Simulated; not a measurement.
# CH₂BFS: a spread of methods and bases

How do the results and run time of CH₂BFS respond when the settings are drawn wide?

Program: an electronic-structure code, Gaussian basis. Level of theory: the settings change from run to run. These are calculated values, not measurements.

**1. The molecule**

An earlier PBE0-D4 in a triple-zeta def2 set relaxation fixed the geometry.

6 atoms, charge 0, spin multiplicity 1.

Atoms are counted from 1 here; the program's logs count them from 0.

Bond lengths: F1–B2 1.307 Å, B2–C3 1.522 Å, B2–S4 1.743 Å, C3–S4 1.898 Å, C3–H5 1.086 Å, C3–H6 1.086 Å. Angles: F1–B2–C3 145.9°, F1–B2–S4 143.3°, C3–B2–S4 70.7°, B2–C3–S4 60.1°, B2–C3–H5 121.7°, B2–C3–H6 121.7°, S4–C3–H5 113.3°, S4–C3–H6 113.3°, H5–C3–H6 113.7°, B2–S4–C3 49.2°.

Geometry (Å):

```mol
CH2BFS
  3D, bonds by distance, orders not assigned

  6  6  0  0  0  0  0  0  0  0999 V2000
   -0.2819   -2.0867    0.2943 F   0  0
   -0.3257   -0.8165   -0.0094 B   0  0
    0.3857    0.5262    0.0781 C   0  0
   -1.2929    0.3996   -0.7994 S   0  0
    1.2022    0.7834   -0.5907 H   0  0
    0.3546    1.1300    0.9808 H   0  0
  1  2  8  0
  2  3  8  0
  3  4  8  0
  3  5  8  0
  3  6  8  0
  2  4  8  0
M  END
```

**2. r2SCAN/6-31G***

Options: finite nuclei.

in.yaml reads:

```yaml
crystal:
  periodic: [false, false, false]
  atoms:
    - {symbol: F, position_ang: [-0.281898, -2.086723, 0.294345]}
    - {symbol: B, position_ang: [-0.325683, -0.816470, -0.009438]}
    - {symbol: C, position_ang: [0.385702, 0.526151, 0.078141]}
    - {symbol: S, position_ang: [-1.292947, 0.399633, -0.799368]}
    - {symbol: H, position_ang: [1.202231, 0.783419, -0.590735]}
    - {symbol: H, position_ang: [0.354595, 1.129991, 0.980755]}
basis:
  gaussian: {orbitals: "6-31G*", nuclear_model: gaussian}
hamiltonian: {xc: {name: r2SCAN}}
output: {forces: true}
```

Launch:

```sh
dft run in.yaml --threads 2 --pin off --events-out ev --progress --plain --max-ram 4352MiB
```

The program printed:

```text
Functional definition: r2SCAN
  name "r2SCAN"
  cite "Furness, Kaplan, Ning, Perdew & Sun, J. Phys. Chem. Lett. 11, 8208 (2020) doi:10.1021/acs.jpclett.0c02405"
  cite "Furness, Kaplan, Ning, Perdew & Sun, J. Phys. Chem. Lett. 11, 9248 (2020) doi:10.1021/acs.jpclett.0c03077"
  parent r2scan
  parameter k0 = 0.174
  parameter k1 = 0.065
  parameter a1 = 4.9479
  exchange = r2scan_x(k0 = k0, k1 = k1, a1 = a1)
  correlation = r2scan_c
730 factors; their error is unknown
mean field evaluation 1: about -15291.9952 eV, gradient 4.2e1 eV
mean field evaluation 2: about -15286.2079 eV, gradient 6.1e1 eV
mean field evaluation 4: about -15295.8790 eV, gradient 3.1e0 eV
mean field evaluation 8: about -15295.9117 eV, gradient 4.1e-2 eV
mean field evaluation 16: about -15295.8560 eV, gradient 3.8e-5 eV
mean field -15295.85596774 eV, -562.1123389108 hartree, gradient 3.8e-5 eV, S^2 0.000000; 0 other end points of the search recorded, 0 dependent functions left out
the calculation of the forces begins
reference -15295.85597380 eV, -562.1123391335 hartree; 19, 19 occupied and 49, 49 virtual orbitals, 730 factors
Total energy: -15295.85597380 eV, -562.1123391335 hartree
Atom 0 at    -0.281898    -2.086723     0.294345 Å, force    -0.011369    -0.423643     0.087301 eV/Å
Atom 1 at    -0.325683    -0.816470    -0.009438 Å, force     0.140805     0.118333     0.049801 eV/Å
Atom 2 at     0.385702     0.526151     0.078141 Å, force     0.247019    -0.091180     0.153458 eV/Å
Atom 3 at    -1.292947     0.399633    -0.799368 Å, force    -0.515539     0.187583    -0.319461 eV/Å
Atom 4 at     1.202231     0.783419    -0.590735 Å, force     0.126409     0.081166    -0.091035 eV/Å
Atom 5 at     0.354595     1.129991     0.980755 Å, force     0.012676     0.127741     0.119935 eV/Å
Dipole moment:     0.249144     0.075152     0.117807 e Å
```

Run time: 1.9 s. Hardware: 2 threads of Arm Neoverse V1, shared host.

Largest force 0.635 eV/Å, dipole 1.37 D.

**3. BHLYP/def2-SVPD**

This run has a point charge of 1.00 e beside it, D3(BJ) dispersion.

Changes to in.yaml since step 2:

```diff
@@ -10,4 +10,4 @@
 basis:
-  gaussian: {orbitals: "6-31G*", nuclear_model: gaussian}
-hamiltonian: {xc: {name: r2SCAN}}
+  gaussian: {orbitals: def2-SVPD, point_charges: [{charge: 1.00, position_ang: [5.397, -0.097, -0.393]}]}
+hamiltonian: {xc: {name: BHLYP}, dispersion: d3bj}
 output: {forces: true}
```

The command is unchanged.

The program printed:

```text
Functional definition: BHLYP
  name "BHLYP"
  cite "Becke, J. Chem. Phys. 98, 1372 (1993) doi:10.1063/1.464304"
  cite "Becke, Phys. Rev. A 38, 3098 (1988) doi:10.1103/PhysRevA.38.3098"
  cite "Lee, Yang & Parr, Phys. Rev. B 37, 785 (1988) doi:10.1103/PhysRevB.37.785"
  parameter a = 0.5
  exchange = (1 - a)*b88_x + a*exact_x
  correlation = lyp_c
1025 factors; integrals over basis functions are off by at most 1.1e-3 eV
mean field evaluation 1: about -15287.9437 eV, gradient 3.6e1 eV
mean field evaluation 2: about -15287.9046 eV, gradient 3.6e1 eV
mean field evaluation 4: about -15290.6355 eV, gradient 1.3e0 eV
mean field evaluation 8: about -15290.7745 eV, gradient 1.9e-1 eV
mean field evaluation 16: about -15290.7746 eV, gradient 1.7e-4 eV
mean field -15290.77459723 eV, -561.9256019888 hartree, gradient 2.0e-5 eV, S^2 0.000000; 0 other end points of the search recorded, 0 dependent functions left out
the calculation of the forces begins
reference -15290.77476432 eV, -561.9256081294 hartree; 19, 19 occupied and 87, 87 virtual orbitals, 1025 factors
Total energy: -15290.93054557 eV, -561.9313329846 hartree
Atom 0 at    -0.281898    -2.086723     0.294345 Å, force     0.092958     0.163192    -0.038865 eV/Å
Atom 1 at    -0.325683    -0.816470    -0.009438 Å, force    -0.241730    -0.113342     0.002203 eV/Å
Atom 2 at     0.385702     0.526151     0.078141 Å, force     0.062875     0.016262     0.072722 eV/Å
Atom 3 at    -1.292947     0.399633    -0.799368 Å, force     0.045637    -0.090091    -0.000244 eV/Å
Atom 4 at     1.202231     0.783419    -0.590735 Å, force     0.010685     0.051250    -0.042446 eV/Å
Atom 5 at     0.354595     1.129991     0.980755 Å, force     0.024803    -0.012404     0.001812 eV/Å
Dipole moment:     0.022063     0.177253     0.064003 e Å
```

Run time: 2 s. Hardware: 2 threads of Arm Neoverse V1, shared host.

Largest force 0.267 eV/Å, dipole 0.91 D.

**4. RPBE/cc-pVTZ**

Options: atoms shaken by 0.03 Å, D3(BJ) with three-body dispersion, high accuracy.

in.yaml reads:

```yaml
crystal:
  periodic: [false, false, false]
  atoms:
    - {symbol: F, position_ang: [-0.258238, -2.057131, 0.324277]}
    - {symbol: B, position_ang: [-0.272899, -0.819839, -0.034393]}
    - {symbol: C, position_ang: [0.387444, 0.513493, 0.108591]}
    - {symbol: S, position_ang: [-1.288818, 0.370935, -0.772241]}
    - {symbol: H, position_ang: [1.169911, 0.769645, -0.604470]}
    - {symbol: H, position_ang: [0.329364, 1.167860, 0.987044]}
basis:
  gaussian: {orbitals: cc-pVTZ}
hamiltonian: {xc: {name: RPBE}, dispersion: d3bjatm}
accuracy: high
```

Launched as before.

The program printed:

```text
Functional definition: RPBE
  name "RPBE"
  cite "Hammer, Hansen & Nørskov, Phys. Rev. B 59, 7413 (1999) doi:10.1103/PhysRevB.59.7413"
  cite "Perdew, Burke & Ernzerhof, Phys. Rev. Lett. 77, 3865 (1996) doi:10.1103/PhysRevLett.77.3865"
  parameter kappa = 0.804
  parameter beta = 0.06672455060314922
  exchange = rpbe_x(kappa = kappa, mu = beta*pi^2/3)
  correlation = pbe_c(beta = beta)
2581 factors; integrals over basis functions are off by at most 3.4e-9 eV
mean field evaluation 1: about -15290.8452 eV, gradient 6.5e1 eV
mean field evaluation 2: about -15265.7208 eV, gradient 1.1e2 eV
mean field evaluation 4: about -15299.9455 eV, gradient 1.2e1 eV
mean field evaluation 8: about -15300.3596 eV, gradient 3.7e-1 eV
mean field evaluation 16: about -15300.3598 eV, gradient 3.1e-5 eV
mean field -15300.35982046 eV, -562.2778524455 hartree, gradient 4.8e-8 eV, S^2 0.000000; 0 other end points of the search recorded, 0 dependent functions left out
reference -15300.35982361 eV, -562.2778525614 hartree; 19, 19 occupied and 133, 133 virtual orbitals, 2581 factors
Total energy: -15301.07442915 eV, -562.3041138305 hartree
```

It took 6.5 s on 2 threads of Arm Neoverse V1, shared host; peak memory 0.48 GiB.

**5. BLYP/def2-TZVP**

This run has a grid of angular degree 23, finite nuclei, D4 dispersion, relativity set to scalar.

in.yaml reads:

```yaml
crystal:
  periodic: [false, false, false]
  atoms:
    - {symbol: F, position_ang: [-0.281898, -2.086723, 0.294345]}
    - {symbol: B, position_ang: [-0.325683, -0.816470, -0.009438]}
    - {symbol: C, position_ang: [0.385702, 0.526151, 0.078141]}
    - {symbol: S, position_ang: [-1.292947, 0.399633, -0.799368]}
    - {symbol: H, position_ang: [1.202231, 0.783419, -0.590735]}
    - {symbol: H, position_ang: [0.354595, 1.129991, 0.980755]}
basis:
  gaussian: {orbitals: def2-TZVP, final_grid: {core_spheres: 8, valence_spheres: 7, degree: 23}, nuclear_model: gaussian}
hamiltonian: {xc: {name: BLYP}, dispersion: d4, pseudopotentials: {relativity: scalar}}
```

The command is unchanged.

The program printed:

```text
Functional definition: BLYP
  name "BLYP"
  cite "Becke, Phys. Rev. A 38, 3098 (1988) doi:10.1103/PhysRevA.38.3098"
  cite "Lee, Yang & Parr, Phys. Rev. B 37, 785 (1988) doi:10.1103/PhysRevB.37.785"
  parameter beta = 0.0042
  parameter a = 0.04918
  parameter b = 0.132
  parameter c = 0.2533
  parameter d = 0.349
  exchange = b88_x(beta = beta)
  correlation = lyp_c(a = a, b = b, c = c, d = d)
854 factors; their error is unknown
mean field evaluation 1: about -15318.0243 eV, gradient 7.3e1 eV
mean field evaluation 2: about -15285.1166 eV, gradient 1.2e2 eV
mean field evaluation 4: about -15329.0792 eV, gradient 1.6e1 eV
mean field evaluation 8: about -15329.7536 eV, gradient 1.1e-1 eV
mean field evaluation 16: about -15329.7369 eV, gradient 5.1e-4 eV
mean field -15329.73692959 eV, -563.3574412937 hartree, gradient 6.0e-5 eV, S^2 0.000000; 0 other end points of the search recorded, 0 dependent functions left out
reference -15329.73722347 eV, -563.3574520935 hartree; 19, 19 occupied and 123, 123 virtual orbitals, 854 factors
Total energy: -15329.98352905 eV, -563.3665036567 hartree
Relativity: scalar
```

It took 0.95 s on 2 threads of Arm Neoverse V1, shared host.

**6. HSE06/aug-cc-pVDZ**

Options: atoms shaken by 0.08 Å, a grid of angular degree 23, D4 dispersion.

in.yaml reads:

```yaml
crystal:
  periodic: [false, false, false]
  atoms:
    - {symbol: F, position_ang: [-0.342124, -2.086931, 0.394101]}
    - {symbol: B, position_ang: [-0.190996, -0.808213, 0.054580]}
    - {symbol: C, position_ang: [0.345380, 0.532402, 0.066367]}
    - {symbol: S, position_ang: [-1.372537, 0.341591, -0.804607]}
    - {symbol: H, position_ang: [1.214445, 0.742097, -0.566912]}
    - {symbol: H, position_ang: [0.458228, 1.050635, 0.932176]}
basis:
  gaussian: {orbitals: aug-cc-pVDZ, final_grid: {core_spheres: 8, valence_spheres: 7, degree: 23}}
hamiltonian: {xc: {name: HSE06}, dispersion: d4}
output: {forces: true}
```

The command is unchanged.

The program printed:

```text
Functional definition: HSE06
  name "HSE06"
  cite "Heyd, Scuseria & Ernzerhof, J. Chem. Phys. 118, 8207 (2003) doi:10.1063/1.1564060"
  cite "Krukau, Vydrov, Izmaylov & Scuseria, J. Chem. Phys. 125, 224106 (2006) doi:10.1063/1.2404663"
  cite "Heyd & Scuseria, J. Chem. Phys. 120, 7274 (2004) doi:10.1063/1.1668634"
  cite "Ernzerhof & Perdew, J. Chem. Phys. 109, 3313 (1998) doi:10.1063/1.476928"
  cite "Perdew, Burke & Ernzerhof, Phys. Rev. Lett. 77, 3865 (1996) doi:10.1103/PhysRevLett.77.3865"
  parent pbe
  parameter a = 0.25
  parameter omega = 0.11/bohr
  # The whole range is PBE's own exchange, as in plane waves. The composition of these papers is wPBEh.
  exchange = pbe_x - a*pbe_x_sr(omega) + a*exact_x_sr(omega)
  correlation = pbe_c
1125 factors; integrals over basis functions are off by at most 5.3e-4 eV
165 factors; integrals over basis functions are off by at most 9.2e-7 eV
mean field evaluation 1: about -15282.3414 eV, gradient 5.9e1 eV
mean field evaluation 2: about -15270.4425 eV, gradient 8.3e1 eV
mean field evaluation 4: about -15290.3043 eV, gradient 6.8e0 eV
mean field evaluation 8: about -15290.4687 eV, gradient 1.5e-1 eV
mean field evaluation 16: about -15290.4688 eV, gradient 2.7e-5 eV
mean field -15290.46876580 eV, -561.9143628910 hartree, gradient 2.7e-5 eV, S^2 0.000000; 0 other end points of the search recorded, 0 dependent functions left out
the calculation of the forces begins
reference -15290.46883196 eV, -561.9143653225 hartree; 19, 19 occupied and 95, 95 virtual orbitals, 1125 factors
Total energy: -15290.55167427 eV, -561.9174097211 hartree
Atom 0 at    -0.342124    -2.086931     0.394101 Å, force     0.732011     0.425578     0.037061 eV/Å
Atom 1 at    -0.190996    -0.808213     0.054580 Å, force    -3.170720    -1.852470    -0.773280 eV/Å
Atom 2 at     0.345380     0.532402     0.066367 Å, force     1.440186    -0.220970    -2.614142 eV/Å
Atom 3 at    -1.372537     0.341591    -0.804607 Å, force     1.501198    -0.473972     0.850548 eV/Å
Atom 4 at     1.214445     0.742097    -0.566912 Å, force    -0.226150     0.134143    -0.445167 eV/Å
Atom 5 at     0.458228     1.050635     0.932176 Å, force    -0.276524     1.987690     2.944980 eV/Å
Dipole moment:     0.376078     0.111635     0.136515 e Å
```

It took 2.1 s on 2 threads of Arm Neoverse V1, shared host.

Largest force 3.753 eV/Å, dipole 2.00 D.

(Part 1 of 2 ends here.)
